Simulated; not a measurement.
# ClH₂PSSi: one molecule under many settings

Aim: run ClH₂PSSi under a spread of inputs, and see what each costs and gives.

Program: an electronic-structure code, Gaussian basis. Level of theory: the settings change from run to run. These are calculated values, not measurements.

### Step 1. The molecule

The structure was relaxed beforehand with PBE0-D4 in a triple-zeta def2 set.

SMILES `Cl[SiH]1PS1`, 6 atoms, charge 0, spin multiplicity 1.

Atoms are counted from 1 here; the program's logs count them from 0.

Bond lengths: Cl1–Si2 2.039 Å, Si2–P3 2.200 Å, Si2–S4 2.083 Å, Si2–H5 1.473 Å, P3–S4 2.198 Å, P3–H6 1.427 Å. Angles: Cl1–Si2–P3 120.9°, Cl1–Si2–S4 119.0°, Cl1–Si2–H5 108.7°, P3–Si2–S4 61.7°, P3–Si2–H5 121.6°, S4–Si2–H5 118.3°, Si2–P3–S4 56.6°, Si2–P3–H6 92.1°, S4–P3–H6 97.1°, Si2–S4–P3 61.8°.

### Step 2. PBE0/x2c-TZVPPall

This run has multiplicity 3, D3(BJ) with three-body dispersion.

in.yaml reads:

```yaml
crystal:
  periodic: [false, false, false]
  atoms:
    - {symbol: Cl, position_ang: [-1.703547, 0.977335, -1.052595]}
    - {symbol: Si, position_ang: [0.104189, 0.111690, -0.680308]}
    - {symbol: P, position_ang: [0.873056, -0.060798, 1.373380]}
    - {symbol: S, position_ang: [0.157041, -1.775515, 0.200002]}
    - {symbol: H, position_ang: [0.998371, 0.376213, -1.819985]}
    - {symbol: H, position_ang: [-0.386910, 0.306975, 1.933305]}
basis:
  gaussian: {orbitals: x2c-TZVPPall}
magnetization: {spin_polarized: true, initial_magnetization: 2}
hamiltonian: {xc: {name: PBE0}, dispersion: d3bjatm}
output: {forces: true}
```

Command:

```sh
$ dft run in.yaml --threads 2 --pin off --events-out ev --progress --plain --max-ram 4352MiB
```

The program printed:

```text
Functional definition: PBE0
  name "PBE0"
  cite "Adamo & Barone, J. Chem. Phys. 110, 6158 (1999) doi:10.1063/1.478522"
  cite "Perdew, Burke & Ernzerhof, Phys. Rev. Lett. 77, 3865 (1996) doi:10.1103/PhysRevLett.77.3865"
  parent pbe
  parameter a = 0.25
  parameter kappa = 0.804
  parameter beta = 0.06672455060314922
  exchange = (1 - a)*pbe_x(kappa = kappa, mu = beta*pi^2/3) + a*exact_x
  correlation = pbe_c(beta = beta)
1333 factors; their error is unknown
mean field evaluation 1: about -40648.0223 eV, gradient 1.3e1 eV
mean field evaluation 2: about -40648.2366 eV, gradient 1.3e1 eV
mean field evaluation 4: about -40649.0239 eV, gradient 1.6e0 eV
mean field evaluation 8: about -40649.0455 eV, gradient 1.4e-1 eV
mean field evaluation 16: about -40649.1382 eV, gradient 1.2e-2 eV
mean field evaluation 32: about -40649.1382 eV, gradient 9.9e-6 eV
mean field -40649.13816683 eV, -1493.8282746555 hartree, gradient 9.9e-6 eV, S^2 2.016278; 6 other end points of the search recorded, 0 dependent functions left out
the calculation of the forces begins
reference -40649.13819338 eV, -1493.8282756313 hartree; 33, 31 occupied and 163, 165 virtual orbitals, 1333 factors
Total energy: -40649.34737469 eV, -1493.8359629027 hartree
Relativity: scalar
Atom 0 at    -1.703547     0.977335    -1.052595 Å, force     0.021803    -0.192254    -0.006385 eV/Å
Atom 1 at     0.104189     0.111690    -0.680308 Å, force     0.741078     0.543696     0.089869 eV/Å
Atom 2 at     0.873056    -0.060798     1.373380 Å, force     0.355752     3.556825     1.261633 eV/Å
Atom 3 at     0.157041    -1.775515     0.200002 Å, force    -1.557898    -3.616119    -1.948710 eV/Å
Atom 4 at     0.998371     0.376213    -1.819985 Å, force    -0.012224    -0.037612    -0.026819 eV/Å
Atom 5 at    -0.386910     0.306975     1.933305 Å, force     0.451489    -0.254535     0.630412 eV/Å
Dipole moment:     0.016670     0.072361    -0.116812 e Å
```

It took 16 s on 2 threads of Arm Neoverse V2, shared host; peak memory 0.77 GiB.

Largest force 4.393 eV/Å, dipole 0.66 D, ⟨S²⟩ 2.016.

### Step 3. wPBEh/6-31G

in.yaml: that of step 2 with these lines changed.

```diff
@@ -10,5 +10,4 @@
 basis:
-  gaussian: {orbitals: x2c-TZVPPall}
-magnetization: {spin_polarized: true, initial_magnetization: 2}
-hamiltonian: {xc: {name: PBE0}, dispersion: d3bjatm}
+  gaussian: {orbitals: 6-31G}
+hamiltonian: {xc: {name: wPBEh}}
 output: {forces: true}
```

Same command.

The program printed:

```text
Functional definition: wPBEh
  name "wPBEh"
  cite "Heyd, Scuseria & Ernzerhof, J. Chem. Phys. 118, 8207 (2003) doi:10.1063/1.1564060"
  cite "Krukau, Vydrov, Izmaylov & Scuseria, J. Chem. Phys. 125, 224106 (2006) doi:10.1063/1.2404663"
  cite "Heyd & Scuseria, J. Chem. Phys. 120, 7274 (2004) doi:10.1063/1.1668634"
  cite "Ernzerhof & Perdew, J. Chem. Phys. 109, 3313 (1998) doi:10.1063/1.476928"
  cite "Perdew, Burke & Ernzerhof, Phys. Rev. Lett. 77, 3865 (1996) doi:10.1103/PhysRevLett.77.3865"
  parent pbe
  parameter a = 0.25
  parameter omega = 0.11/bohr
  exchange = wpbe_x - a*pbe_x_sr(omega) + a*exact_x_sr(omega)
  correlation = pbe_c
626 factors; integrals over basis functions are off by at most 2.3e-4 eV
82 factors; integrals over basis functions are off by at most 3.2e-7 eV
mean field evaluation 1: about -40539.1572 eV, gradient 1.5e1 eV
mean field evaluation 2: about -40538.3353 eV, gradient 2.1e1 eV
mean field evaluation 4: about -40539.9842 eV, gradient 1.1e0 eV
mean field evaluation 8: about -40540.1000 eV, gradient 7.7e-2 eV
mean field -40540.09998033 eV, -1489.8211952105 hartree, gradient 3.1e-5 eV, S^2 0.000000; 0 other end points of the search recorded, 0 dependent functions left out
the calculation of the forces begins
reference -40540.10001436 eV, -1489.8211964609 hartree; 32, 32 occupied and 24, 24 virtual orbitals, 626 factors
Total energy: -40540.10001436 eV, -1489.8211964609 hartree
Atom 0 at    -1.703547     0.977335    -1.052595 Å, force    -2.161990     1.038680    -0.396896 eV/Å
Atom 1 at     0.104189     0.111690    -0.680308 Å, force     1.577166     0.947737    -1.702200 eV/Å
Atom 2 at     0.873056    -0.060798     1.373380 Å, force     1.482144     1.509124     2.062086 eV/Å
Atom 3 at     0.157041    -1.775515     0.200002 Å, force    -0.640364    -3.698563    -0.258147 eV/Å
Atom 4 at     0.998371     0.376213    -1.819985 Å, force     0.184527     0.040746    -0.161338 eV/Å
Atom 5 at    -0.386910     0.306975     1.933305 Å, force    -0.441484     0.162276     0.456496 eV/Å
Dipole moment:     0.164169     0.268383    -0.035990 e Å
```

It took 1.5 s on 2 threads of Arm Neoverse V2, shared host.

Largest force 3.762 eV/Å, dipole 1.52 D.

### Step 4. SVWN5/def2-mTZVP

This run has charge +1, multiplicity 2.

in.yaml: that of step 3 with these lines changed.

```diff
@@ -10,4 +10,6 @@
 basis:
-  gaussian: {orbitals: 6-31G}
-hamiltonian: {xc: {name: wPBEh}}
+  gaussian: {orbitals: def2-mTZVP}
+total_charge: 1
+magnetization: {spin_polarized: true, initial_magnetization: 1}
+hamiltonian: {xc: {name: SVWN5}}
 output: {forces: true}
```

Same command.

The program printed:

```text
Functional definition: SVWN5
  name "SVWN5"
  cite "Dirac, Proc. Camb. Phil. Soc. 26, 376 (1930) doi:10.1017/S0305004100016108"
  cite "Slater, Phys. Rev. 81, 385 (1951) doi:10.1103/PhysRev.81.385"
  cite "Vosko, Wilk & Nusair, Can. J. Phys. 58, 1200 (1980) doi:10.1139/p80-159"
  exchange = slater_x
  correlation = vwn5_c
978 factors; their error is unknown
mean field evaluation 1: about -40403.4868 eV, gradient 2.4e1 eV
mean field evaluation 2: about -40393.3039 eV, gradient 4.2e1 eV
mean field evaluation 4: about -40407.0520 eV, gradient 3.1e0 eV
mean field evaluation 8: about -40407.1244 eV, gradient 1.7e-1 eV
mean field evaluation 16: about -40407.0996 eV, gradient 5.9e-4 eV
mean field evaluation 32: about -40406.4023 eV, gradient 1.6e0 eV
mean field -40407.09961442 eV, -1484.9335219142 hartree, gradient 2.6e-5 eV, S^2 0.751564; 6 other end points of the search recorded, 0 dependent functions left out
the calculation of the forces begins
reference -40407.09965046 eV, -1484.9335232387 hartree; 32, 31 occupied and 62, 63 virtual orbitals, 978 factors
Total energy: -40407.09965046 eV, -1484.9335232387 hartree
Atom 0 at    -1.703547     0.977335    -1.052595 Å, force     0.418697    -0.445854     0.340793 eV/Å
Atom 1 at     0.104189     0.111690    -0.680308 Å, force    -0.126683     1.535036    -1.430681 eV/Å
Atom 2 at     0.873056    -0.060798     1.373380 Å, force    -0.294205    -0.210681    -0.768826 eV/Å
Atom 3 at     0.157041    -1.775515     0.200002 Å, force    -0.120904    -0.548172     1.032799 eV/Å
Atom 4 at     0.998371     0.376213    -1.819985 Å, force     0.271606    -0.067169    -0.004333 eV/Å
Atom 5 at    -0.386910     0.306975     1.933305 Å, force    -0.148512    -0.263159     0.830247 eV/Å
Dipole moment:     0.401111    -0.025940     0.328895 e Å
```

It took 2.1 s on 2 threads of Arm Neoverse V2, shared host.

Largest force 2.102 eV/Å, ⟨S²⟩ 0.752.

### Step 5. HSE06/6-31G*

Options: coordinates scaled by 1.05.

in.yaml reads:

```yaml
crystal:
  periodic: [false, false, false]
  atoms:
    - {symbol: Cl, position_ang: [-1.788724, 1.026202, -1.105224]}
    - {symbol: Si, position_ang: [0.109399, 0.117274, -0.714323]}
    - {symbol: P, position_ang: [0.916709, -0.063838, 1.442049]}
    - {symbol: S, position_ang: [0.164893, -1.864291, 0.210002]}
    - {symbol: H, position_ang: [1.048290, 0.395024, -1.910985]}
    - {symbol: H, position_ang: [-0.406256, 0.322324, 2.029970]}
basis:
  gaussian: {orbitals: "6-31G*"}
hamiltonian: {xc: {name: HSE06}}
```

Same command.

The program printed:

```text
Functional definition: HSE06
  name "HSE06"
  cite "Heyd, Scuseria & Ernzerhof, J. Chem. Phys. 118, 8207 (2003) doi:10.1063/1.1564060"
  cite "Krukau, Vydrov, Izmaylov & Scuseria, J. Chem. Phys. 125, 224106 (2006) doi:10.1063/1.2404663"
  cite "Heyd & Scuseria, J. Chem. Phys. 120, 7274 (2004) doi:10.1063/1.1668634"
  cite "Ernzerhof & Perdew, J. Chem. Phys. 109, 3313 (1998) doi:10.1063/1.476928"
  cite "Perdew, Burke & Ernzerhof, Phys. Rev. Lett. 77, 3865 (1996) doi:10.1103/PhysRevLett.77.3865"
  parent pbe
  parameter a = 0.25
  parameter omega = 0.11/bohr
  # The whole range is PBE's own exchange, as in plane waves. The composition of these papers is wPBEh.
  exchange = pbe_x - a*pbe_x_sr(omega) + a*exact_x_sr(omega)
  correlation = pbe_c
724 factors; integrals over basis functions are off by at most 8.3e-4 eV
83 factors; integrals over basis functions are off by at most 3.3e-7 eV
mean field evaluation 1: about -40540.3831 eV, gradient 1.4e1 eV
mean field evaluation 2: about -40539.6033 eV, gradient 2.1e1 eV
mean field evaluation 4: about -40541.0509 eV, gradient 9.5e-1 eV
mean field evaluation 8: about -40541.2052 eV, gradient 1.9e-1 eV
mean field evaluation 16: about -40541.2053 eV, gradient 3.9e-5 eV
mean field -40541.20532779 eV, -1489.8618159802 hartree, gradient 3.9e-5 eV, S^2 0.000000; 0 other end points of the search recorded, 0 dependent functions left out
reference -40541.20536151 eV, -1489.8618172194 hartree; 32, 32 occupied and 48, 48 virtual orbitals, 724 factors
Total energy: -40541.20536151 eV, -1489.8618172194 hartree
```

It took 1.4 s on 2 threads of Arm Neoverse V2, shared host.

### Step 6. B3LYP/cc-pVTZ-DK

Set apart from the defaults: atoms shaken by 0.03 Å, a point charge of 1.00 e beside it.

in.yaml reads:

```yaml
crystal:
  periodic: [false, false, false]
  atoms:
    - {symbol: Cl, position_ang: [-1.799669, 1.016674, -1.053597]}
    - {symbol: Si, position_ang: [0.116853, 0.092018, -0.702547]}
    - {symbol: P, position_ang: [0.901664, -0.032007, 1.379844]}
    - {symbol: S, position_ang: [0.108162, -1.700013, 0.184187]}
    - {symbol: H, position_ang: [0.995181, 0.318553, -1.817924]}
    - {symbol: H, position_ang: [-0.319531, 0.321005, 1.930129]}
basis:
  gaussian: {orbitals: cc-pVTZ-DK, point_charges: [{charge: 1.00, position_ang: [5.829, 0.532, 0.973]}]}
hamiltonian: {xc: {name: B3LYP}}
output: {forces: true}
```

The command is unchanged.

The program printed:

```text
Functional definition: B3LYP
  name "B3LYP"
  cite "Stephens, Devlin, Chabalowski & Frisch, J. Phys. Chem. 98, 11623 (1994) doi:10.1021/j100096a001"
  cite "Becke, Phys. Rev. A 38, 3098 (1988) doi:10.1103/PhysRevA.38.3098"
  cite "Lee, Yang & Parr, Phys. Rev. B 37, 785 (1988) doi:10.1103/PhysRevB.37.785"
  cite "Vosko, Wilk & Nusair, Can. J. Phys. 58, 1200 (1980) doi:10.1139/p80-159"
  parameter a0 = 0.2
  parameter ax = 0.72
  parameter ac = 0.81
  exchange = (1 - a0 - ax)*slater_x + ax*b88_x + a0*exact_x
  correlation = (1 - ac)*vwn_rpa_c + ac*lyp_c
1251 factors; their error is unknown
mean field evaluation 1: about -40668.4987 eV, gradient 1.8e1 eV
mean field evaluation 2: about -40668.6921 eV, gradient 1.7e1 eV
mean field evaluation 4: about -40669.4494 eV, gradient 9.7e-1 eV
mean field evaluation 8: about -40669.5993 eV, gradient 3.7e-2 eV
mean field evaluation 16: about -40669.5993 eV, gradient 2.7e-5 eV
mean field -40669.59927778 eV, -1494.5802066139 hartree, gradient 2.7e-5 eV, S^2 0.000000; 0 other end points of the search recorded, 0 dependent functions left out
the calculation of the forces begins
reference -40669.59953764 eV, -1494.5802161635 hartree; 32, 32 occupied and 132, 132 virtual orbitals, 1251 factors
Total energy: -40669.59953764 eV, -1494.5802161635 hartree
Relativity: scalar
Atom 0 at    -1.799669     1.016674    -1.053597 Å, force     1.363596    -0.520868     0.159949 eV/Å
Atom 1 at     0.116853     0.092018    -0.702547 Å, force    -1.822009     2.128887    -0.491184 eV/Å
Atom 2 at     0.901664    -0.032007     1.379844 Å, force     0.724428     0.059919    -0.245000 eV/Å
Atom 3 at     0.108162    -1.700013     0.184187 Å, force     0.044980    -2.192964     0.673172 eV/Å
Atom 4 at     0.995181     0.318553    -1.817924 Å, force     0.356568     0.215093    -0.551905 eV/Å
Atom 5 at    -0.319531     0.321005     1.930129 Å, force    -0.616214     0.327910     0.430300 eV/Å
Dipole moment:    -0.100011     0.057134    -0.086579 e Å
```

Wall time 3.9 s (2 threads of Arm Neoverse V2, shared host); peak memory 0.44 GiB.

Largest force 2.845 eV/Å, dipole 0.69 D.

[end of part 1 of 2]
